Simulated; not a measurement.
# TaO₃: a line through an energy map, part 3 of 3

How does the energy of TaO₃ (Pm-3m, No. 221; 4 atoms in the cell) vary with amplitude of mode 4 (144 cm⁻¹), at strain +e along z and -e/2 along x and y = 2.33 %?

DFT PBE, scalar-relativistic, plane waves, PAW. Earlier steps stand in the parts before.

## (9) Changed: mp_grid.shift [0.5, 0.5, 0.5], dr2_threshold 1.0e-06, n_extra_bands 1

input.yaml

```yaml
crystal:
  lattice:
    - [3.9100842695, 0.0, 0.0]
    - [0.0, 3.9100842695, 0.0]
    - [0.0, 0.0, 4.04835254]
  atoms:
    - { symbol: Ta, position: [0.5033480711, 0.5, 0.5] }
    - { symbol: O, position: [-0.0083430379, 0.5, 0.5], spin: 0.35 }
    - { symbol: O, position: [0.4852382619, 0.5, 0.0], spin: 0.35 }
    - { symbol: O, position: [0.4852382619, 0.0, 0.5], spin: 0.35 }
basis:
  ecutwfc: 520.0
kpoints:
  mp_grid: { grid: [10, 10, 10], shift: [0.5, 0.5, 0.5] }
hamiltonian:
  xc: pbe
scf:
  occupations: { method: gaussian, width: 0.15 }
  convergence: { dr2_threshold: 1.0e-06 }
  n_extra_bands: 1
output:
  forces: true
  eigenvalues: true
  stress: true
magnetization:
  spin_polarized: true
```

The run is started by

```console
$ dft run input.yaml --threads 4 --pin off --max-ram 8192MiB --backend cpu --events-out ev --progress --plain --runs-dir out
```

What it wrote:

```text
Warning: the band count 17 (scf.n_extra_bands) hosts the net moment |M| = 1.0500 μB (N_el = 31) but caps the reachable moment at 2·n_bands − N_el = 3.0000 μB, below the 21 bands that the automatic rule leaves for it — a moment growing past the seed, or the majority channel's smearing tail, pins there with fewer empty majority states than that count leaves; raise or omit scf.n_extra_bands unless the cap is intended
Warning: scf.convergence.dr2_threshold = 1e-6 eV is looser than this run's default, which is 1e-7 eV or tighter. The error in the forces grows as the threshold's square root, so leave the key out unless less accurate forces are enough
Warning: output.stress: scf.convergence.dr2_threshold = 1e-6 eV is looser than the 4e-10 eV advised for a printed stress (1e-10 eV for each atom of the cell: 4). What an SCF threshold leaves in a stress goes as its square root, and in the free energy as the threshold itself, and one threshold admits the most on a small cell: of the crystals measured, under no hybrid functional and no lock of the moments, on runs that ended without the residual-converged pass, on stresses that held no estimate of that error, the worst erred by over 100 MPa in a component at 1e-7 eV an atom and by under 5 at 1e-10. Set scf.convergence.dr2_threshold to 4e-10 eV or tighter. The threshold is an SCF's pass mark: one that does not reach it within its budget of iterations ends unconverged, or closes short of it on a stop that the run arms, and scf.convergence.dr2_threshold's page says what that costs each kind of run
Warning: RAYON_NUM_THREADS=4 ignored (pool sized by the plan → 4); use --threads N
scf.n_extra_bands = 1 over 16 filled bands (N_el = 31.0): the run solves 17 bands
Engine: dft, aarch64-unknown-linux-gnu
Pseudopotentials: kind: paw
Pseudopotential: Ta, paw, valence charge 13, recommended cutoff 420 eV (normal), Ta.paw
Pseudopotential: O, paw, valence charge 6, recommended cutoff 420 eV (normal), O.paw
Functional definition: PBE
  parameter kappa = 0.804
  parameter beta = 0.06672455060314922
  exchange = pbe_x(kappa = kappa, mu = beta*pi^2/3)
  correlation = pbe_c(beta = beta)
Crystal: 4 atoms, lattice volume = 61.894 Å³
Basis set: ecut = 520 eV, 1663 PW (Γ), exchange–correlation on 60×60×64 points (8 copies of the dense FFT grid, shifted against one another)
Bands: 17, of which v1, the nominal top of the filled ones, is band 16 counted from 1 (15 counted from 0)
Symmetry: 4 space group operations
Space group: Pmm2 (ITA 25), of the structure as read, at distance tolerance 4.0e-5 Å
Magnetic group: BNS 25.57 (UNI 155), of the structure as read, at distance tolerance 4.0e-5 Å
k-points: 125 of 1000 (time reversal used)
Non-local potential: Ta, projectors of the file, l = 0: 3, l = 1: 2, l = 2: 2, l = 3: 1
Non-local potential: O, projectors of the file, l = 0: 2, l = 1: 2, l = 2: 1
PAW form: soft (Blöchl's): semilocal exchange-correlation on the pseudo side does not see the compensation charge
PAW one-centre angular grid: Ta, 590 points (default); XC on 64 Gauss nodes
PAW one-centre angular grid: O, 110 points (default); XC on 64 Gauss nodes
Initial density: superposition of atomic densities (chi_scale 0.1, normalization cell, long waves kept (reshape's long-wave potential 0.00 eV rms))
Starting moments: Σ|m| = 1.05 μB on 3 of 4 sites
Initial wavefunctions: pseudopotential atomic-orbital guess
Functional: x = pbe(κ = 0.804, μ = 0.2195149727645171), c = pbe(β = 0.06672455060314922)
SCF iter   1: F=—  HF=-11629.471641 eV  |F-HF|=—  |Δ(HF+E_count)|=         —  Δρ=3.46e-2 (↑2.51e-2 ↓3.46e-2)  dr2=1.51e0  dr2_m=9.03e-2  M=0.345 μB ∫|m|=0.507 μB  β_m=0.30  ethr=3.10e-3  ⟨swp⟩=3.4  Hψ=18628  notcnv=0
Mixer restart at iter 1: flushing history
preconditioner: auto → Kerker (q_TF=auto, 2.431 Å⁻¹)  [metal: Δε(μ)=0.002 eV  Ē_g=8.906 eV  σ=0.150 eV  W_gap=0.01  n_scr=18 (ndim 8)  ℏωp=22.6 eV  f_vac=0.133  D(μ)=2.79/eV (n_scr^D=26)]
spin=Collinear: Kerker preconditioning applied to the charge; magnetization (m = ρ↑ − ρ↓) channel mixes plain (no charge-response kernel on spin).
SCF iter   2: F=—  HF=-11632.448612 eV  |F-HF|=—  |Δ(HF+E_count)|=    2.98e0  Δρ=2.57e-2 (↑1.75e-2 ↓2.57e-2)  dr2=8.74e-1  dr2_m=3.66e-2  M=0.414 μB ∫|m|=0.552 μB  β_m=0.65  ethr=3.10e-3  ⟨swp⟩=1.0  Hψ=6254  notcnv=0
SCF iter   3: F=—  HF=-11636.077973 eV  |F-HF|=—  |Δ(HF+E_count)|=    3.63e0  Δρ=1.33e-2 (↑8.05e-3 ↓1.33e-2)  dr2=1.13e-1  dr2_m=3.42e-2  M=0.784 μB ∫|m|=0.886 μB  β_m=0.65  ethr=2.82e-3  ⟨swp⟩=2.0  Hψ=7583  notcnv=0
SCF iter   4: F=—  HF=-11636.092925 eV  |F-HF|=—  |Δ(HF+E_count)|=   1.50e-2  Δρ=7.44e-3 (↑7.44e-3 ↓6.67e-3)  dr2=3.57e-2  dr2_m=2.42e-2  M=0.875 μB ∫|m|=0.998 μB  β_m=0.83  ethr=3.64e-4  ⟨swp⟩=2.0  Hψ=7618  notcnv=0
SCF iter   5: F=—  HF=-11636.100473 eV  |F-HF|=—  |Δ(HF+E_count)|=   7.55e-3  Δρ=2.56e-3 (↑2.03e-3 ↓2.56e-3)  dr2=3.85e-3  dr2_m=2.39e-3  M=0.968 μB ∫|m|=1.171 μB  β_m=0.80  ethr=1.15e-4  ⟨swp⟩=2.0  Hψ=7174  notcnv=0
SCF iter   6: F=—  HF=-11636.103637 eV  |F-HF|=—  |Δ(HF+E_count)|=   3.16e-3  Δρ=1.03e-3 (↑8.62e-4 ↓1.03e-3)  dr2=2.17e-3  dr2_m=2.91e-4  M=0.963 μB ∫|m|=1.162 μB  β_m=0.90  ethr=1.24e-5  ⟨swp⟩=2.1  Hψ=6405  notcnv=0
SCF iter   7: F=—  HF=-11636.107455 eV  |F-HF|=—  |Δ(HF+E_count)|=   3.82e-3  Δρ=3.92e-4 (↑3.92e-4 ↓2.82e-4)  dr2=3.54e-4  dr2_m=7.62e-6  M=0.967 μB ∫|m|=1.170 μB  β_m=0.86  ethr=7.01e-6  ⟨swp⟩=2.1  Hψ=6341  notcnv=0
SCF iter   8: F=—  HF=-11636.108515 eV  |F-HF|=—  |Δ(HF+E_count)|=   1.06e-3  Δρ=2.14e-4 (↑1.93e-4 ↓2.14e-4)  dr2=4.53e-5  dr2_m=1.35e-5  M=0.967 μB ∫|m|=1.171 μB  β_m=0.93  ethr=1.14e-6  ⟨swp⟩=2.0  Hψ=7084  notcnv=0
SCF iter   9: F=—  HF=-11636.108605 eV  |F-HF|=—  |Δ(HF+E_count)|=   8.99e-5  Δρ=1.09e-4 (↑1.09e-4 ↓8.16e-5)  dr2=9.46e-6  dr2_m=3.31e-6  M=0.966 μB ∫|m|=1.169 μB  β_m=0.97  ethr=1.46e-7  ⟨swp⟩=2.0  Hψ=7063  notcnv=0
SCF iter  10: F=—  HF=-11636.108617 eV  |F-HF|=—  |Δ(HF+E_count)|=   1.19e-5  Δρ=3.10e-5 (↑2.82e-5 ↓3.10e-5)  dr2=8.58e-7  dr2_m=2.14e-7  M=0.966 μB ∫|m|=1.167 μB  β_m=0.98  ethr=3.05e-8  ⟨swp⟩=2.0  Hψ=6988  notcnv=0
SCF iter  11: F=—  HF=-11636.108618 eV  |F-HF|=—  |Δ(HF+E_count)|=   8.70e-7  Δρ=1.17e-5 (↑1.17e-5 ↓1.15e-5)  dr2=1.48e-7  dr2_m=2.71e-8  M=0.966 μB ∫|m|=1.167 μB  β_m=0.97  ethr=2.77e-9  ⟨swp⟩=2.0  Hψ=7098  notcnv=0
SCF iter  12: F=-11636.108618 eV  HF=-11636.108618 eV  |F-HF|=2.02e-8  |Δ(HF+E_count)|=   6.66e-8  Δρ=4.32e-6 (↑4.04e-6 ↓4.32e-6)  dr2=3.29e-8  dr2_m=7.53e-10  M=0.966 μB ∫|m|=1.167 μB  ethr=4.76e-10  ⟨swp⟩=2.2  Hψ=13812  notcnv=0
SCF 1 converged in 12 iterations: F = -11636.108618 eV  dr2 = 3.29e-8
SCF converged after 12 iterations
Magnetization: 0.9656 μB (15.9828 up, 15.0172 down)
Absolute magnetization: 1.1670 μB (∫|ρ↑−ρ↓|, with the PAW one-centre terms)
Spin contamination: 0.0074 ħ² per cell (⟨S²⟩ above its minimum at these occupations)
Per-site moments (μB) at R_I (Å): [(-0.03868359350001437, 0.7875981767593871), (0.27292273325280975, 0.7875981767593871), (0.3860154519996043, 0.835483466582066), (0.28424944713380745, 0.806983685466705)]
Free energy (F): -11636.108618 eV
Harris-Foulkes:  -11636.108618 eV  (|F-HF|=2.02e-8)
Internal energy: -11636.087077 eV  (E = F + TS)
E sigma→0 (E₀):  -11636.097847 eV
Entropy (-TS):   -0.021541 eV (-5.385 meV/atom)
Fermi energy:    4.079076 eV
--- Per-component energies (eV) ---
  E_band       = -347.587270
  E_kinetic    = 881.135050
  E_local      = -2572.793017  (includes V_loc(G=0)·N_el)
  E_nonlocal   = 159.235634
  E_hartree    = 942.554017
  E_xc         = -435.647297
  E_vxc        = -480.694763  (∫ρ·V_xc dr)
  E_paw        = -8870.485125  (= ΣΔE_a)
  E_vpaw       = -219.581235  (= ΣTr[D̂ρ^β])
  E_aug_tail   = 0.002343  (compensation charges beyond the density's cutoff)
  E_ewald      = -1740.088681
  E_smearing   = -0.021541  (= −TS)
  E_closure    = 0.000000  (closes the sum)
  Σ components = -11636.108618   (vs F -11636.108618, Δ=0.00e0)
--- Forces (eV/Å), atoms counted from 1 ---
  atom   1  Ta    -0.34825492     0.00000000     0.00000000
  atom   2  O      0.18342096     0.00000000    -0.00000000
  atom   3  O      0.13201953     0.00000000    -0.00000000
  atom   4  O      0.03281249     0.00000000    -0.00000000
  max |Σ_I F_I| component: 1.94e-6 eV/Å
--- Stress (GPa, compression-positive) ---
        5.484223       0.000000       0.000000
        0.000000       4.544943       0.000000
        0.000000       0.000000      -8.147221
  P = ⅓ Tr σ = 0.6273 GPa (6.273 kbar)
--- Band table (eV; the first three rows and the last of 250) ---
  k-point 0 ↑: bands = ["-62.9747", "-29.5261", "-29.5164", "-29.4674", "-13.5350", "-12.9490", "-12.7496", "1.5013", "1.6861", "1.7306", "2.9120", "2.9558", "3.0855", "3.1554", "3.2607", "3.3088", "7.2516"]
  k-point 1 ↑: bands = ["-62.9746", "-29.5256", "-29.5159", "-29.4814", "-13.4922", "-12.9469", "-12.6313", "1.1428", "1.6904", "1.7311", "2.6076", "2.7264", "2.9318", "3.0670", "3.1511", "3.2781", "7.3789"]
  k-point 2 ↑: bands = ["-62.9745", "-29.5248", "-29.5150", "-29.5041", "-13.4403", "-12.9435", "-12.4082", "0.4153", "1.6812", "1.7278", "2.2217", "2.4347", "2.6777", "3.0143", "3.1053", "3.2628", "7.3938"]
  k-point 124 ↓: bands = ["-63.0162", "-29.6810", "-29.6720", "-29.5889", "-11.3867", "-11.3689", "-11.2558", "-1.2124", "-1.0851", "-0.6377", "0.1775", "0.4955", "0.5073", "4.6556", "4.7055", "4.7218", "11.0059"]
```

Run time: 13 s. Hardware: 4 threads of Arm Neoverse V1, shared host; peak memory 0.62 GiB.

| run | ending | energy change | pressure (GPa) | gap (eV) | abs. moment (μB) | force (eV/Å) | cycles | time |
| --- | --- | --- | --- | --- | --- | --- | --- | --- |
| step 8 | converged | 0 | 0.6 | 0.00 | 1.15 | 0.35 | 13 | 33 s |
| variant | converged | -0.6 meV/atom | 0.6 | 0.00 | 1.17 | 0.35 | 12 | 13 s |

Changing the k-point mesh, convergence setting and band count moves the energy by -0.6 meV/atom. The energy is not variational in the mesh, so the sign tells nothing. Cost: 12 SCF cycles against 13, 13 s against 33 s.

## (10) Point (0.000 Å, 2.33 %)

input.yaml

```yaml
crystal:
  lattice:
    - [3.9100842695, 0.0, 0.0]
    - [0.0, 3.9100842695, 0.0]
    - [0.0, 0.0, 4.04835254]
  atoms:
    - { symbol: Ta, position: [0.5, 0.5, 0.5] }
    - { symbol: O, position: [0.0, 0.5, 0.5], spin: 0.35 }
    - { symbol: O, position: [0.5, 0.5, 0.0], spin: 0.35 }
    - { symbol: O, position: [0.5, 0.0, 0.5], spin: 0.35 }
basis:
  ecutwfc: 520.0
kpoints:
  mp_grid: { grid: [10, 10, 10] }
hamiltonian:
  xc: pbe
scf:
  occupations: { method: gaussian, width: 0.15 }
output:
  forces: true
  stress: true
  eigenvalues: true
  populations: true
magnetization:
  spin_polarized: true
```

The run is started by

```console
$ dft run input.yaml --threads 4 --pin off --max-ram 8192MiB --backend cpu --events-out ev --progress --plain --runs-dir out
```

What it wrote (excerpt; [...] marks lines left out):

```text
[...]
SCF converged after 13 iterations
Magnetization: 0.9505 μB (15.9752 up, 15.0248 down)
Absolute magnetization: 1.1490 μB (∫|ρ↑−ρ↓|, with the PAW one-centre terms)
Spin contamination: 0.0072 ħ² per cell (⟨S²⟩ above its minimum at these occupations)
[...]
  k-point 0 ↑: bands = ["-62.9882", "-29.5260", "-29.5260", "-29.4790", "-13.5672", "-12.9746", "-12.7765", "1.5499", "1.7679", "1.7679", "3.0230", "3.0985", "3.0985", "3.3244", "3.4029", "3.4029", "7.1111", "7.1111", "7.1310", "10.6779", "11.3556"]
[...]
--- Löwdin populations: 4 sites ---
  site symbol       q [e]    m [muB]
     0     Ta     11.2160    -0.1335
     1      O      6.5531     0.3214
     2      O      6.5494     0.4477
     3      O      6.5531     0.3214
  spilling = 0.004142 (of n_electrons = 31.000000)
```

Wall time 13 s (4 threads of Arm Neoverse V1, shared host); peak memory 0.62 GiB.

That is 0.06 eV from the zero.

## (11) The line in numbers

This closing draws on all 3 parts.

```
amplitude of mode 4 (144 cm⁻¹), largest displacement in the unstrained cell (Å)  step  energy (eV)  slope (eV per Å)  pressure (GPa)  magnetic moment (μB per cell)  absolute magnetic moment (μB per cell)
                                                                         −0.292     3         0.52              −4.4            4.18                          0.975                                   1.147
                                                                         −0.234     5         0.31              −2.9            2.57                          0.957                                   1.136
                                                                         −0.175     6         0.17              −1.7            1.52                          0.945                                   1.131
                                                                         −0.117     7         0.10              −0.9            0.92                          0.945                                   1.137
                                                                         −0.058     8         0.07              −0.3            0.64                          0.949                                   1.146
                                                                          0.000    10         0.06               0.0            0.56                          0.950                                   1.149
                                                                          0.058     –         0.07               0.3            0.64                          0.949                                   1.146
                                                                          0.117     –         0.10               0.9            0.92                          0.945                                   1.137
                                                                          0.175     –         0.17               1.7            1.52                          0.945                                   1.131
                                                                          0.234     –         0.31               2.9            2.57                          0.957                                   1.136
                                                                          0.292     –         0.52               4.4            4.18                          0.975                                   1.147
```

Energies count from the relaxed high-symmetry cell. Rows without a step come from runs not printed here or follow by symmetry. Slopes come from the forces (and the stress, where the cell changes), not from differences of energies.

| run | outcome |
| --- | --- |
| step 4, run with mp_grid.grid [5, 5, 5], scf.algorithm direct_min (against step 3) | +6.4 meV/atom; the pressure goes from 4.2 to 3.5 GPa; the absolute moment goes from 1.15 to 0.21 μB |
| step 9, run with mp_grid.shift [0.5, 0.5, 0.5], dr2_threshold 1.0e-06, n_extra_bands 1 (against step 8) | -0.6 meV/atom |

What this shows: The lowest point of the line is at 0.000 Å, 0.06 eV from the zero. A fit to energies and slopes at the lowest point and its two neighbours puts the minimum at 0.0000 Å, with a curvature of about 5.3 eV per Å². The highest point computed, at −0.292 Å, lies 0.46 eV above the lowest. This is one cut through a surface in two coordinates; the map's lowest point lies off it. A rigid map gives upper bounds: relaxing the other coordinates can only lower a point. The runs treat Ta without spin-orbit coupling.
